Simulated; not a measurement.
**SiBr− (triplet): wave-function methods side by side, aug-cc-pVDZ**

How much of the correlation energy of SiBr− (triplet) does each wave-function method recover here?

Computed with an electronic-structure code, Gaussian basis. Level: aug-cc-pVDZ, core rule «outside noble gas», up to 19 orbitals frozen.

The runs, in order: UHF; CCSD(T) on ROHF; CCSD(T) on UHF; BCCD(T) on ROHF; CISD; CCSDT(Q) on ROHF; CCSDT(Q) on UHF; CASSCF and MRCISD+Q, 12 electrons in 8 orbitals; CASSCF and NEVPT4(SD), 12 electrons in 8 orbitals; CASSCF and NEVPT2, 12 electrons in 8 orbitals.

22 further runs of the same task are left out: 2 for a known fault of the program, 8 that didn't finish, 12 set aside as unsound or not needed.

## 1. What is computed

The geometry is a PBE0/def2-TZVPD stationary point (not a proven minimum). No spin-orbit coupling is included. The filled d shell of Br may be among the frozen orbitals whatever the setting's name suggests; the logs give the count.

2 atoms, charge -1, spin multiplicity 3.

Atoms are counted from 1 here; the program's logs count them from 0.

Bond lengths: Si1–Br2 2.426 Å.

Geometry (Å):

```
atom   x (Å)   y (Å)   z (Å)
 Si1  0.0000  0.0000  0.0000
 Br2  0.0000  0.0000  2.4261
```

In the tables R marks a restricted open-shell determinant and U an unrestricted one; 'valence' is the active space of 12 electrons in 8 orbitals; energies count from the table's Hartree-Fock row.

## 2. UHF

Input file in.yaml:

```yaml
crystal:
  periodic: [false, false, false]
  atoms:
    - {symbol: Si, position_ang: [0.000000, 0.000000, 0.000000]}
    - {symbol: Br, position_ang: [0.000000, 0.000000, 2.426100]}
basis:
  gaussian: {orbitals: aug-cc-pVDZ}
total_charge: -1
magnetization: {spin_polarized: true, initial_magnetization: 2}
hamiltonian: {xc: hf}
output: {orbitals: {seedname: orbitals}}
```

Command:

```bash
$ dft run in.yaml --threads 1 --pin off --events-out ev --progress --plain --max-ram 2393MiB
```

Log:

```text
Functional definition: HF
  name "HF"
  cite "Fock, Z. Phys. 61, 126 (1930) doi:10.1007/BF01340294"
  parent pbe
  exchange = exact_x
  correlation = 0
673 factors; integrals over basis functions are off by at most 7.2e-4 eV
mean field evaluation 1: about -77859.7634 eV, gradient 1.1e1 eV
mean field evaluation 2: about -77859.7782 eV, gradient 1.1e1 eV
mean field evaluation 4: about -77861.3212 eV, gradient 1.8e0 eV
mean field evaluation 8: about -77861.4408 eV, gradient 1.3e-1 eV
mean field evaluation 16: about -77842.9486 eV, gradient 2.2e1 eV
mean field evaluation 32: about -77849.9721 eV, gradient 9.6e0 eV
mean field -77861.44164333 eV, -2861.3552040116 hartree, gradient 3.3e-5 eV, S^2 2.032018; 0 other end points of the search recorded, 0 dependent functions left out
reference -77861.44164333 eV, -2861.3552040116 hartree; 26, 24 occupied and 37, 39 virtual orbitals, 673 factors
Total energy: -77861.44164333 eV, -2861.3552040116 hartree
```

It took 1.7 s on 1 thread of Arm Neoverse V1, shared host.

From the report: ⟨S²⟩ of the determinant 2.032 (pure triplet: 2.00).

## 3. CCSD(T) on ROHF

in.yaml, as its differences from that of step 2:

```diff
@@ -8,4 +8,3 @@
 total_charge: -1
-magnetization: {spin_polarized: true, initial_magnetization: 2}
-hamiltonian: {xc: hf}
-output: {orbitals: {seedname: orbitals}}
+magnetization: {spin_polarized: false, initial_magnetization: 2}
+correlation: {method: ccsd_t, electrons: outside_noble_gas}
```

Same command.

Log:

```text
Functional definition: HF
  name "HF"
  cite "Fock, Z. Phys. 61, 126 (1930) doi:10.1007/BF01340294"
  parent pbe
  exchange = exact_x
  correlation = 0
673 factors; integrals over basis functions are off by at most 7.2e-4 eV
mean field evaluation 1: about -77859.4737 eV, gradient 1.4e1 eV
mean field evaluation 2: about -77859.4937 eV, gradient 1.4e1 eV
mean field evaluation 4: about -77861.2601 eV, gradient 1.9e0 eV
mean field evaluation 8: about -77861.3069 eV, gradient 2.2e-1 eV
mean field evaluation 16: about -77861.0118 eV, gradient 8.5e0 eV
mean field evaluation 32: about -77859.1951 eV, gradient 1.1e0 eV
mean field evaluation 64: about -77858.5653 eV, gradient 1.8e0 eV
mean field evaluation 96: about -77853.0840 eV, gradient 2.2e1 eV
mean field -77861.30731091 eV, -2861.3502673862 hartree, gradient 2.1e-6 eV, S^2 2.000000; 1 other end points of the search recorded, 0 dependent functions left out
determinant -77861.30731091 eV, -2861.3502673862 hartree, with singles and doubles -77867.34730315 eV, -2861.5722330072 hartree
determinant -77859.25600803 eV, -2861.2748833958 hartree, with singles and doubles -77865.43884750 eV, -2861.5020985556 hartree
19 core orbitals not correlated: weight in the atoms' cores, before any rotation towards them, 1.000 or more for the frozen orbitals, at most 0.000 for the correlated occupied ones
reference -77861.30731091 eV, -2861.3502673862 hartree; 7, 5 occupied and 37, 39 virtual orbitals, 673 factors
second order -5.29399960 eV of doubles, -0.06527724 eV of singles
cycle   1  -6.03993973 eV  change    5.3e-5 eV  update   4.5e-4
cycle   2  -6.03994719 eV  change   -7.5e-6 eV  update   2.9e-4
cycle   3  -6.03990945 eV  change    3.8e-5 eV  update   1.3e-4
cycle   4  -6.03991619 eV  change   -6.7e-6 eV  update   3.7e-5
cycle   5  -6.03994529 eV  change   -2.9e-5 eV  update   1.6e-5
cycle   6  -6.03995703 eV  change   -1.2e-5 eV  update   6.9e-6
perturbative correction -0.19610430 eV, -0.0072067002 hartree
Total energy: -77867.54337224 eV, -2861.5794384133 hartree
```

It took 4.7 s on 1 thread of Arm Neoverse V1, shared host.

From the report: correlation -6.2361 eV; T1 0.019; largest double amplitude 0.06.

## 4. CCSD(T) on UHF

in.yaml, as its differences from that of step 3:

```diff
@@ -8,3 +8,3 @@
 total_charge: -1
-magnetization: {spin_polarized: false, initial_magnetization: 2}
+magnetization: {spin_polarized: true, initial_magnetization: 2}
 correlation: {method: ccsd_t, electrons: outside_noble_gas}
```

Launched as before.

Log:

```text
Functional definition: HF
  name "HF"
  cite "Fock, Z. Phys. 61, 126 (1930) doi:10.1007/BF01340294"
  parent pbe
  exchange = exact_x
  correlation = 0
673 factors; integrals over basis functions are off by at most 7.2e-4 eV
mean field evaluation 1: about -77859.7634 eV, gradient 1.1e1 eV
mean field evaluation 2: about -77859.7782 eV, gradient 1.1e1 eV
mean field evaluation 4: about -77861.3212 eV, gradient 1.8e0 eV
mean field evaluation 8: about -77861.4408 eV, gradient 1.3e-1 eV
mean field evaluation 16: about -77861.0705 eV, gradient 5.8e0 eV
mean field evaluation 32: about -77859.3458 eV, gradient 6.3e-1 eV
mean field evaluation 64: about -77853.2471 eV, gradient 2.9e0 eV
mean field evaluation 96: about -77857.1728 eV, gradient 1.3e1 eV
mean field -77861.44164333 eV, -2861.3552040116 hartree, gradient 1.3e-6 eV, S^2 2.032018; 1 other end points of the search recorded, 0 dependent functions left out
determinant -77861.44164333 eV, -2861.3552040116 hartree, with singles and doubles -77867.34920840 eV, -2861.5723030236 hartree
determinant -77859.38388332 eV, -2861.2795827263 hartree, with singles and doubles -77865.44188621 eV, -2861.5022102259 hartree
19 core orbitals not correlated: weight in the atoms' cores, before any rotation towards them, 1.000 or more for the frozen orbitals, at most 0.000 for the correlated occupied ones
reference -77861.44164333 eV, -2861.3552040116 hartree; 7, 5 occupied and 37, 39 virtual orbitals, 673 factors
second order -5.19345541 eV of doubles, -0.00000000 eV of singles
cycle   1  -5.90779345 eV  change   -2.3e-4 eV  update   9.1e-4
cycle   2  -5.90793288 eV  change   -1.4e-4 eV  update   6.1e-4
cycle   3  -5.90799346 eV  change   -6.1e-5 eV  update   3.1e-4
cycle   4  -5.90802295 eV  change   -2.9e-5 eV  update   1.1e-4
cycle   5  -5.90811264 eV  change   -9.0e-5 eV  update   3.8e-5
cycle   6  -5.90815952 eV  change   -4.7e-5 eV  update   1.1e-5
cycle   7  -5.90816212 eV  change   -2.6e-6 eV  update   3.7e-6
perturbative correction -0.19283287 eV, -0.0070864771 hartree
Total energy: -77867.54263832 eV, -2861.5794114420 hartree
```

Run time: 5 s. Hardware: 1 thread of Arm Neoverse V1, shared host.

From the report: ⟨S²⟩ of the determinant 2.032 (pure triplet: 2.00); correlation -6.1010 eV; T1 0.020; largest double amplitude 0.06.

## 5. BCCD(T) on ROHF

in.yaml, as its differences from that of step 4:

```diff
@@ -8,3 +8,3 @@
 total_charge: -1
-magnetization: {spin_polarized: true, initial_magnetization: 2}
-correlation: {method: ccsd_t, electrons: outside_noble_gas}
+magnetization: {spin_polarized: false, initial_magnetization: 2}
+correlation: {method: bccd_t, electrons: outside_noble_gas}
```

Launched as before.

Log:

```text
Functional definition: HF
  name "HF"
  cite "Fock, Z. Phys. 61, 126 (1930) doi:10.1007/BF01340294"
  parent pbe
  exchange = exact_x
  correlation = 0
673 factors; integrals over basis functions are off by at most 7.2e-4 eV
mean field evaluation 1: about -77859.4737 eV, gradient 1.4e1 eV
mean field evaluation 2: about -77859.4937 eV, gradient 1.4e1 eV
mean field evaluation 4: about -77861.2601 eV, gradient 1.9e0 eV
mean field evaluation 8: about -77861.3069 eV, gradient 2.2e-1 eV
mean field evaluation 16: about -77861.0118 eV, gradient 8.5e0 eV
mean field evaluation 32: about -77859.1951 eV, gradient 1.1e0 eV
mean field evaluation 64: about -77858.5653 eV, gradient 1.8e0 eV
mean field evaluation 96: about -77853.0840 eV, gradient 2.2e1 eV
mean field -77861.30731091 eV, -2861.3502673862 hartree, gradient 2.1e-6 eV, S^2 2.000000; 1 other end points of the search recorded, 0 dependent functions left out
determinant -77861.30731091 eV, -2861.3502673862 hartree, with singles and doubles -77867.34730315 eV, -2861.5722330072 hartree
determinant -77859.25600803 eV, -2861.2748833958 hartree, with singles and doubles -77865.43884750 eV, -2861.5020985556 hartree
19 core orbitals not correlated: weight in the atoms' cores, before any rotation towards them, 1.000 or more for the frozen orbitals, at most 0.000 for the correlated occupied ones
reference -77861.30731091 eV, -2861.3502673862 hartree; 7, 5 occupied and 37, 39 virtual orbitals, 673 factors
second order -5.29399960 eV of doubles, -0.06527724 eV of singles
cycle   1  -6.03527233 eV  change    4.7e-3 eV  update   6.5e-3
cycle   2  -6.03404055 eV  change    1.2e-3 eV  update   1.5e-3
cycle   3  -6.03352282 eV  change    5.2e-4 eV  update   7.3e-4
cycle   4  -6.03311282 eV  change    4.1e-4 eV  update   2.9e-4
cycle   5  -6.03316259 eV  change   -5.0e-5 eV  update   1.2e-4
cycle   6  -6.03316654 eV  change   -3.9e-6 eV  update   4.7e-5
cycle   7  -6.03315910 eV  change    7.4e-6 eV  update   2.0e-5
cycle   8  -6.03315721 eV  change    1.9e-6 eV  update   8.8e-6
perturbative correction -0.20329283 eV, -0.0074708736 hartree
Total energy: -77867.54376095 eV, -2861.5794526981 hartree
```

Wall time 5.5 s (1 thread of Arm Neoverse V1, shared host).

From the report: correlation -6.2365 eV; largest double amplitude 0.06.

## 6. CISD

in.yaml, as its differences from that of step 5:

```diff
@@ -9,2 +9,2 @@
 magnetization: {spin_polarized: false, initial_magnetization: 2}
-correlation: {method: bccd_t, electrons: outside_noble_gas}
+correlation: {active_space: {ras: {orbitals: [5, 2, 37], electrons: 12, max_holes: 2, max_particles: 2}, fixed_orbitals: true}}
```

Same command.

Log:

```text
Functional definition: HF
  name "HF"
  cite "Fock, Z. Phys. 61, 126 (1930) doi:10.1007/BF01340294"
  parent pbe
  exchange = exact_x
  correlation = 0
673 factors; integrals over basis functions are off by at most 7.2e-4 eV
mean field evaluation 1: about -77859.4737 eV, gradient 1.4e1 eV
mean field evaluation 2: about -77859.4937 eV, gradient 1.4e1 eV
mean field evaluation 4: about -77861.2601 eV, gradient 1.9e0 eV
mean field evaluation 8: about -77861.3069 eV, gradient 2.2e-1 eV
mean field -77861.30731091 eV, -2861.3502673862 hartree, gradient 2.1e-6 eV, S^2 2.000000; 0 other end points of the search recorded, 0 dependent functions left out
reference -77861.30731091 eV, -2861.3502673862 hartree; 26, 24 occupied and 37, 39 virtual orbitals, 673 factors
state -77866.83351014 eV, -2861.5533514622 hartree
Total energy: -77866.83351014 eV, -2861.5533514622 hartree
```

It took 8.5 s on 1 thread of Arm Neoverse V1, shared host.

From the report: 75,942 determinants.

## 7. CCSDT(Q) on ROHF

in.yaml, as its differences from that of step 6:

```diff
@@ -9,2 +9,2 @@
 magnetization: {spin_polarized: false, initial_magnetization: 2}
-correlation: {active_space: {ras: {orbitals: [5, 2, 37], electrons: 12, max_holes: 2, max_particles: 2}, fixed_orbitals: true}}
+correlation: {method: ccsdt_q, electrons: outside_noble_gas}
```

Same command.

Log:

```text
Functional definition: HF
  name "HF"
  cite "Fock, Z. Phys. 61, 126 (1930) doi:10.1007/BF01340294"
  parent pbe
  exchange = exact_x
  correlation = 0
1114 factors; integrals over basis functions are off by at most 2.1e-7 eV
mean field evaluation 1: about -77859.4939 eV, gradient 1.4e1 eV
mean field evaluation 2: about -77859.4947 eV, gradient 1.4e1 eV
mean field evaluation 4: about -77861.2676 eV, gradient 1.9e0 eV
mean field evaluation 8: about -77861.3073 eV, gradient 9.6e-4 eV
mean field evaluation 16: about -77861.3066 eV, gradient 2.4e-1 eV
mean field evaluation 32: about -77859.2560 eV, gradient 6.7e-4 eV
mean field evaluation 64: about -77859.2560 eV, gradient 6.7e-4 eV
mean field -77861.30733001 eV, -2861.3502680880 hartree, gradient 1.1e-6 eV, S^2 2.000000; 2 other end points of the search recorded, 0 dependent functions left out
determinant -77861.30733001 eV, -2861.3502680880 hartree, with singles and doubles -77867.34732291 eV, -2861.5722337331 hartree
determinant -77859.25602678 eV, -2861.2748840851 hartree, with singles and doubles -77865.43886590 eV, -2861.5020992319 hartree
determinant -77858.31727785 eV, -2861.2403856982 hartree, with singles and doubles -77864.44624806 eV, -2861.4656211990 hartree
19 core orbitals not correlated: weight in the atoms' cores, before any rotation towards them, 1.000 or more for the frozen orbitals, at most 0.000 for the correlated occupied ones
reference -77861.30733001 eV, -2861.3502680880 hartree; 7, 5 occupied and 37, 39 virtual orbitals, 1114 factors
second order -5.29400283 eV of doubles, -0.06527741 eV of singles
cycle   1  -5.84601433 eV  change   -4.9e-1 eV  update   8.2e-2
cycle   2  -6.14106135 eV  change   -3.0e-1 eV  update   3.6e-2
cycle   3  -6.27228257 eV  change   -1.3e-1 eV  update   2.0e-2
cycle   4  -6.25964114 eV  change    1.3e-2 eV  update   6.4e-3
cycle   5  -6.26008233 eV  change   -4.4e-4 eV  update   3.6e-3
cycle   6  -6.26252860 eV  change   -2.4e-3 eV  update   1.3e-3
cycle   7  -6.26228804 eV  change    2.4e-4 eV  update   6.6e-4
cycle   8  -6.26214429 eV  change    1.4e-4 eV  update   2.2e-4
cycle   9  -6.26227087 eV  change   -1.3e-4 eV  update   1.1e-4
cycle  10  -6.26228551 eV  change   -1.5e-5 eV  update   4.6e-5
cycle  11  -6.26225634 eV  change    2.9e-5 eV  update   2.4e-5
cycle  12  -6.26225440 eV  change    1.9e-6 eV  update   1.4e-5
cycle  13  -6.26225156 eV  change    2.8e-6 eV  update   6.9e-6
cycle  14  -6.26225413 eV  change   -2.6e-6 eV  update   4.0e-6
cycle  15  -6.26225890 eV  change   -4.8e-6 eV  update   2.2e-6
cycle  16  -6.26225963 eV  change   -7.3e-7 eV  update   1.0e-6
perturbative correction -0.01342338 eV, -0.0004933000 hartree
Total energy: -77867.58301301 eV, -2861.5808951848 hartree
```

Run time: 62 s. Hardware: 1 thread of Arm Neoverse V1, shared host; peak memory 0.85 GiB.

From the report: correlation -6.2757 eV; T1 0.020; largest double amplitude 0.06.

## 8. CCSDT(Q) on UHF

in.yaml, as its differences from that of step 7:

```diff
@@ -8,3 +8,3 @@
 total_charge: -1
-magnetization: {spin_polarized: false, initial_magnetization: 2}
+magnetization: {spin_polarized: true, initial_magnetization: 2}
 correlation: {method: ccsdt_q, electrons: outside_noble_gas}
```

The command is unchanged.

Log:

```text
Functional definition: HF
  name "HF"
  cite "Fock, Z. Phys. 61, 126 (1930) doi:10.1007/BF01340294"
  parent pbe
  exchange = exact_x
  correlation = 0
1114 factors; integrals over basis functions are off by at most 2.1e-7 eV
mean field evaluation 1: about -77859.7792 eV, gradient 1.1e1 eV
mean field evaluation 2: about -77859.7797 eV, gradient 1.1e1 eV
mean field evaluation 4: about -77861.3242 eV, gradient 1.8e0 eV
mean field evaluation 8: about -77861.4416 eV, gradient 6.6e-2 eV
mean field evaluation 16: about -77861.3237 eV, gradient 1.8e0 eV
mean field evaluation 32: about -77859.3839 eV, gradient 1.8e-3 eV
mean field evaluation 64: about -77858.2138 eV, gradient 2.6e0 eV
mean field -77861.44166334 eV, -2861.3552047470 hartree, gradient 9.1e-7 eV, S^2 2.032018; 2 other end points of the search recorded, 0 dependent functions left out
determinant -77861.44166334 eV, -2861.3552047470 hartree, with singles and doubles -77867.34922848 eV, -2861.5723037615 hartree
determinant -77859.38390329 eV, -2861.2795834601 hartree, with singles and doubles -77865.44190978 eV, -2861.5022110922 hartree
determinant -77858.30834781 eV, -2861.2400575253 hartree, with singles and doubles -77864.07419161 eV, -2861.4519483766 hartree
19 core orbitals not correlated: weight in the atoms' cores, before any rotation towards them, 1.000 or more for the frozen orbitals, at most 0.000 for the correlated occupied ones
reference -77861.44166334 eV, -2861.3552047470 hartree; 7, 5 occupied and 37, 39 virtual orbitals, 1114 factors
second order -5.19345717 eV of doubles, -0.00000000 eV of singles
cycle   1  -5.68019167 eV  change   -4.9e-1 eV  update   8.4e-2
cycle   2  -5.99225881 eV  change   -3.1e-1 eV  update   3.9e-2
cycle   3  -6.13833500 eV  change   -1.5e-1 eV  update   2.3e-2
cycle   4  -6.12375224 eV  change    1.5e-2 eV  update   8.9e-3
cycle   5  -6.12537883 eV  change   -1.6e-3 eV  update   4.5e-3
cycle   6  -6.12865951 eV  change   -3.3e-3 eV  update   1.8e-3
cycle   7  -6.12824779 eV  change    4.1e-4 eV  update   8.9e-4
cycle   8  -6.12798911 eV  change    2.6e-4 eV  update   3.9e-4
cycle   9  -6.12823535 eV  change   -2.5e-4 eV  update   2.2e-4
cycle  10  -6.12820279 eV  change    3.3e-5 eV  update   1.2e-4
cycle  11  -6.12818284 eV  change    2.0e-5 eV  update   6.7e-5
cycle  12  -6.12818890 eV  change   -6.1e-6 eV  update   3.5e-5
cycle  13  -6.12818445 eV  change    4.4e-6 eV  update   1.4e-5
cycle  14  -6.12819181 eV  change   -7.4e-6 eV  update   7.4e-6
cycle  15  -6.12820058 eV  change   -8.8e-6 eV  update   3.8e-6
cycle  16  -6.12820233 eV  change   -1.8e-6 eV  update   1.7e-6
cycle  17  -6.12820204 eV  change    3.0e-7 eV  update   8.8e-7
perturbative correction -0.01424279 eV, -0.0005234130 hartree
Total energy: -77867.58410817 eV, -2861.5809354311 hartree
```

It took 54 s on 1 thread of Arm Neoverse V1, shared host; peak memory 0.66 GiB.

From the report: ⟨S²⟩ of the determinant 2.032 (pure triplet: 2.00); correlation -6.1424 eV; T1 0.021; largest double amplitude 0.07.

## 9. CASSCF and MRCISD+Q, 12 electrons in 8 orbitals

Input file in.yaml:

```yaml
crystal:
  periodic: [false, false, false]
  atoms:
    - {symbol: Si, position_ang: [0.000000, 0.000000, 0.000000]}
    - {symbol: Br, position_ang: [0.000000, 0.000000, 2.426100]}
basis:
  gaussian: {orbitals: aug-cc-pVDZ}
total_charge: -1
magnetization: {spin_polarized: false, initial_magnetization: 2}
correlation: {method: fic_mrcisd_q, electrons: outside_noble_gas, active_space: {window: {electrons: 12, orbitals: 8}, shells: [{species: Br, l: s, shell: 4}, {species: Br, l: p, shell: 4}, {species: Si, l: s, shell: 3}, {species: Si, l: p, shell: 3}]}}
```

Launched as before.

Log:

```text
Functional definition: HF
  name "HF"
  cite "Fock, Z. Phys. 61, 126 (1930) doi:10.1007/BF01340294"
  parent pbe
  exchange = exact_x
  correlation = 0
1114 factors; integrals over basis functions are off by at most 2.1e-7 eV
mean field evaluation 1: about -77859.4939 eV, gradient 1.4e1 eV
mean field evaluation 2: about -77859.4947 eV, gradient 1.4e1 eV
mean field evaluation 4: about -77861.2676 eV, gradient 1.9e0 eV
mean field evaluation 8: about -77861.3073 eV, gradient 9.6e-4 eV
mean field -77861.30733001 eV, -2861.3502680880 hartree, gradient 1.1e-6 eV, S^2 2.000000; 0 other end points of the search recorded, 0 dependent functions left out
reference -77861.30733001 eV, -2861.3502680880 hartree; 26, 24 occupied and 37, 39 virtual orbitals, 1114 factors
state -77861.70151382 eV, -2861.3647540759 hartree
contracted CI cycle   1: correlation 0.00000000 eV, 0.0000000000 hartree, residual 1.70e1 eV
contracted CI cycle   2: correlation -5.03365101 eV, -0.1849832625 hartree, residual 2.64e0 eV
contracted CI cycle   3: correlation -5.18126680 eV, -0.1904080428 hartree, residual 5.97e-1 eV
contracted CI cycle   4: correlation -5.18920667 eV, -0.1906998276 hartree, residual 1.25e-1 eV
contracted CI cycle   5: correlation -5.18954624 eV, -0.1907123068 hartree, residual 3.04e-2 eV
contracted CI cycle   6: correlation -5.18956645 eV, -0.1907130494 hartree, residual 6.58e-3 eV
contracted CI cycle   7: correlation -5.18956740 eV, -0.1907130843 hartree, residual 1.53e-3 eV
contracted CI cycle   8: correlation -5.18956745 eV, -0.1907130863 hartree, residual 3.68e-4 eV
state -77861.70151382 eV, -2861.3647540759 hartree; corrected -77867.46485043 eV, -2861.5765527900 hartree
Total energy: -77867.46485043 eV, -2861.5765527900 hartree
Checks for a lower state left out: starts, orbital_swaps
```

Wall time 5.5 s (1 thread of Arm Neoverse V1, shared host); peak memory 0.25 GiB.

From the report: 192 determinants; active occupations 2.00, 2.00, 2.00, 2.00, 1.97, 1.00, 1.00, 0.04.

[end of part 1 of 2]
